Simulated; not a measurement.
# CO on a Si(110) slab cut from the Fd-3m phase: a probe moved over the surface at fixed height, part 2 of 2

A grid of calculations on CO on a Si(110) slab cut from the Fd-3m phase (6 atoms of substrate and one adsorbate in a 1 × 1 cell), to see where the energy is lowest and how it rises around there.

DFT PBE+D3(BJ), scalar-relativistic, plane waves, PAW. Earlier steps stand in the parts before.

### Step 11. Point (0/4, 3/4) of the map's two axes

Contents of input.yaml:

```yaml
crystal:
  lattice:
    - [3.8333442755, 0.0, 0.0]
    - [0.0, 5.4211674636, 0.0]
    - [0.0, 0.0, 22.8377586337]
  atoms:
    - { symbol: Si, position: [0.5, 0.0, 0.1751485364] }
    - { symbol: Si, position: [0.0, 0.25, 0.1751485364] }
    - { symbol: Si, position: [0.0, 0.5038839981, 0.2568693018] }
    - { symbol: Si, position: [0.5, 0.7461160019, 0.2568693018] }
    - { symbol: Si, position: [0.5, 0.0086033066, 0.3366249183] }
    - { symbol: Si, position: [0.0, 0.2413966934, 0.3366249183] }
    - { symbol: O, position: [0.5, 0.7586033066, 0.5117734547] }
    - { symbol: C, position: [0.5, 0.7586033066, 0.5621286589] }
basis:
  ecutwfc: 420
kpoints:
  mp_grid: { grid: [7, 5, 1] }
hamiltonian:
  xc: pbe
  pseudopotentials: { kind: paw, paw: { folder: soft_1 } }
  dispersion: d3bj
scf:
  occupations: { method: gaussian, width: 0.05 }
output:
  forces: true
  eigenvalues: true
efield:
  axis: 3
  dipole_correction: true
  ramp_width: 0.04
```

Launch:

```sh
dft run input.yaml --threads 1 --pin off --max-ram 3072MiB --backend cpu --events-out ev --progress --plain --runs-dir out
```

Output (excerpt; [...] marks lines left out):

```text
[...]
SCF converged after 11 iterations
Free energy (F): -4628.914027 eV
[...]
E sigma→0 (E₀):  -4628.910851 eV
Entropy (-TS):   -0.006352 eV (-0.794 meV/atom)
Fermi energy:    -1.648708 eV
Dipole field:    D = -0.009172 V/Å  (p = -0.024056 e·Å, saw-weighted, corrected)
Work function:   Φ+ = 5.0469 eV   Φ− = 4.8374 eV
Levels:          The Fermi level and band energies are counted from a zero that moves with the ramp; work functions are not
[...]
--- Forces (eV/Å), atoms counted from 1 ---
  atom   1  Si     0.00000000     0.55308176    -0.05738301
  atom   2  Si     0.00000000    -0.55318309    -0.05703054
  atom   3  Si     0.00000000    -0.08411817    -0.00070666
  atom   4  Si     0.00000000     0.08194068     0.00063032
  atom   5  Si     0.00000000    -0.00163356     0.06683198
  atom   6  Si     0.00000000     0.00295463     0.07617682
  atom   7  O      0.00000000     0.00050259     1.51919148
  atom   8  C      0.00000000     0.00052358    -1.54763369
[...]
--- Band table (eV; the first three rows and the last of 12) ---
  k-point 0: bands = ["-26.0331", "-13.0695", "-11.2228", "-11.1473", "-9.7666", "-8.7289", "-8.6705", "-8.5016", "-6.1995", "-6.1591", "-4.9510", "-4.8435", "-4.1459", "-2.8671", "-2.3698", "-2.0474", "-1.9502", "-1.3806", "-0.4601", "0.4538", "0.8121", "0.9730", "1.3260", "1.4398", "1.6269"]
[...]
```

It took 15 s on 1 thread of Arm Neoverse V2, shared host; peak memory 0.51 GiB.

This gives work function 5.05 eV (top face), 4.84 eV (bottom face); dipole along +c -0.024 e·Å per cell.

### Step 12. The run at (2/4, 1/4) of the map's two axes

input.yaml: that of step 11 with these lines changed.

```diff
@@ -12,4 +12,4 @@
     - { symbol: Si, position: [0.0, 0.2413966934, 0.3366249183] }
-    - { symbol: O, position: [0.5, 0.7586033066, 0.5117734547] }
-    - { symbol: C, position: [0.5, 0.7586033066, 0.5621286589] }
+    - { symbol: O, position: [1.0, 0.2586033066, 0.5117734547] }
+    - { symbol: C, position: [1.0, 0.2586033066, 0.5621286589] }
 basis:
```

Launch:

```sh
dft run input.yaml --threads 1 --pin off --max-ram 3072MiB --backend cpu --events-out ev --progress --plain --runs-dir out
```

Output (excerpt; [...] marks lines left out):

```text
[...]
SCF converged after 11 iterations
Free energy (F): -4628.916428 eV
[...]
E sigma→0 (E₀):  -4628.913323 eV
Entropy (-TS):   -0.006210 eV (-0.776 meV/atom)
Fermi energy:    -1.627972 eV
Dipole field:    D = -0.007284 V/Å  (p = -0.019104 e·Å, saw-weighted, corrected)
Work function:   Φ+ = 5.0016 eV   Φ− = 4.8353 eV
Levels:          The Fermi level and band energies are counted from a zero that moves with the ramp; work functions are not
[...]
--- Forces (eV/Å), atoms counted from 1 ---
  atom   1  Si     0.00000000     0.55437483    -0.05548170
  atom   2  Si     0.00000000    -0.55393830    -0.05599516
  atom   3  Si     0.00000000    -0.08417113    -0.00158134
  atom   4  Si     0.00000000     0.08686368    -0.00215035
  atom   5  Si     0.00000000    -0.00408207     0.07736299
  atom   6  Si     0.00000000     0.00337168     0.06215181
  atom   7  O      0.00000000    -0.00280746     1.52079364
  atom   8  C      0.00000000     0.00040109    -1.54501932
[...]
--- Band table (eV; the first three rows and the last of 12) ---
  k-point 0: bands = ["-26.0629", "-13.0509", "-11.2260", "-11.1625", "-9.7475", "-8.7103", "-8.6985", "-8.5320", "-6.2285", "-6.1414", "-4.9305", "-4.8239", "-4.1273", "-2.8486", "-2.3494", "-2.0300", "-1.9315", "-1.3650", "-0.4417", "0.4712", "0.7852", "0.9909", "1.2962", "1.4585", "1.6738"]
[...]
```

It took 15 s on 1 thread of Arm Neoverse V2, shared host; peak memory 0.51 GiB.

Read from this run: work function 5.00 eV (top face), 4.84 eV (bottom face); dipole along +c -0.019 e·Å per cell.

### Step 13. Point (2/4, 3/4) of the map's two axes

input.yaml: that of step 12 with these lines changed.

```diff
@@ -12,4 +12,4 @@
     - { symbol: Si, position: [0.0, 0.2413966934, 0.3366249183] }
-    - { symbol: O, position: [1.0, 0.2586033066, 0.5117734547] }
-    - { symbol: C, position: [1.0, 0.2586033066, 0.5621286589] }
+    - { symbol: O, position: [1.0, 0.7586033066, 0.5117734547] }
+    - { symbol: C, position: [1.0, 0.7586033066, 0.5621286589] }
 basis:
```

Launch:

```sh
dft run input.yaml --threads 1 --pin off --max-ram 3072MiB --backend cpu --events-out ev --progress --plain --runs-dir out
```

Output (excerpt; [...] marks lines left out):

```text
Warning: RAYON_NUM_THREADS=1 ignored (pool sized by the plan → 1); use --threads N
[...]
[... 5 set-up lines as earlier in the session ...]
[...]
Crystal: 8 atoms, lattice volume = 474.596 Å³
Basis set: ecut = 420 eV, 9275 PW (Γ), exchange–correlation on 54×80×320 points (8 copies of the dense FFT grid, shifted against one another)
Bands: 25, of which v1, the nominal top of the filled ones, is band 17 counted from 1 (16 counted from 0)
[... 2 set-up lines as earlier in the session ...]
k-points: 12 of 35 (time reversal used)
[...]
SCF converged after 11 iterations
Free energy (F): -4628.914948 eV
[...]
E sigma→0 (E₀):  -4628.911763 eV
Entropy (-TS):   -0.006370 eV (-0.796 meV/atom)
Fermi energy:    -1.656312 eV
Dipole field:    D = -0.009906 V/Å  (p = -0.025982 e·Å, saw-weighted, corrected)
Work function:   Φ+ = 5.0636 eV   Φ− = 4.8374 eV
Levels:          The Fermi level and band energies are counted from a zero that moves with the ramp; work functions are not
[...]
--- Forces (eV/Å), atoms counted from 1 ---
  atom   1  Si     0.00000000     0.55319908    -0.05694505
  atom   2  Si     0.00000000    -0.55306483    -0.05757392
  atom   3  Si     0.00000000    -0.08345888    -0.00003696
  atom   4  Si     0.00000000     0.08184352    -0.00021744
  atom   5  Si     0.00000000    -0.00231376     0.07270411
  atom   6  Si     0.00000000     0.00159651     0.07479209
  atom   7  O      0.00000000     0.00239728     1.51528425
  atom   8  C      0.00000000    -0.00016663    -1.54792701
[...]
--- Band table (eV; the first three rows and the last of 12) ---
[... band rows left out ...]
[...]
```

It took 15 s on 1 thread of Arm Neoverse V2, shared host; peak memory 0.51 GiB.

Read from this run: work function 5.06 eV (top face), 4.84 eV (bottom face); dipole along +c -0.026 e·Å per cell.

### Step 14. The map

12 points were computed, 4 more follow by symmetry. Energies in meV, from the lowest computed point:

```
position of O7 along the second surface vector, from above Si5 ↓, position of O7 along the first surface vector, from above Si5 →   0/4   1/4   2/4   3/4
                                                                                                                              3/4  3.90  3.45  2.98  3.45
                                                                                                                              2/4  3.18  3.59  3.98  3.59
                                                                                                                              1/4  0.11  0.82  1.50  0.82
                                                                                                                              0/4  1.28  0.66  0.00  0.66
```

### Step 15. Outcome

What follows sums up all 2 parts.

| quantity | value |
| --- | --- |
| lowest point | (2/4, 0/4) of the map's two axes |
| highest computed point | (2/4, 2/4) of the map's two axes, 3.98 meV above the lowest |
| time for all points | 3.6 min on 1 thread, shared host |
| step 6, run with lower_state_search light, accuracy medium, ecutwfc left out (against step 5) | 0.0 meV/atom |
| step 9, run with mixing.algorithm anderson, mixing.beta 0.005, mixing.ndim 1 (against step 8) | converged, 38 SCF cycles |

In words: The lowest computed point is at (2/4, 0/4) of the map's two axes. The highest computed point, (2/4, 2/4) of the map's two axes, lies 3.98 meV above the lowest. The host is rigid and the atom is kept to this plane, so wells and barriers of the map are not those of diffusion. The final runs have no spin polarisation, so no magnetic state was tried and one may lie lower.
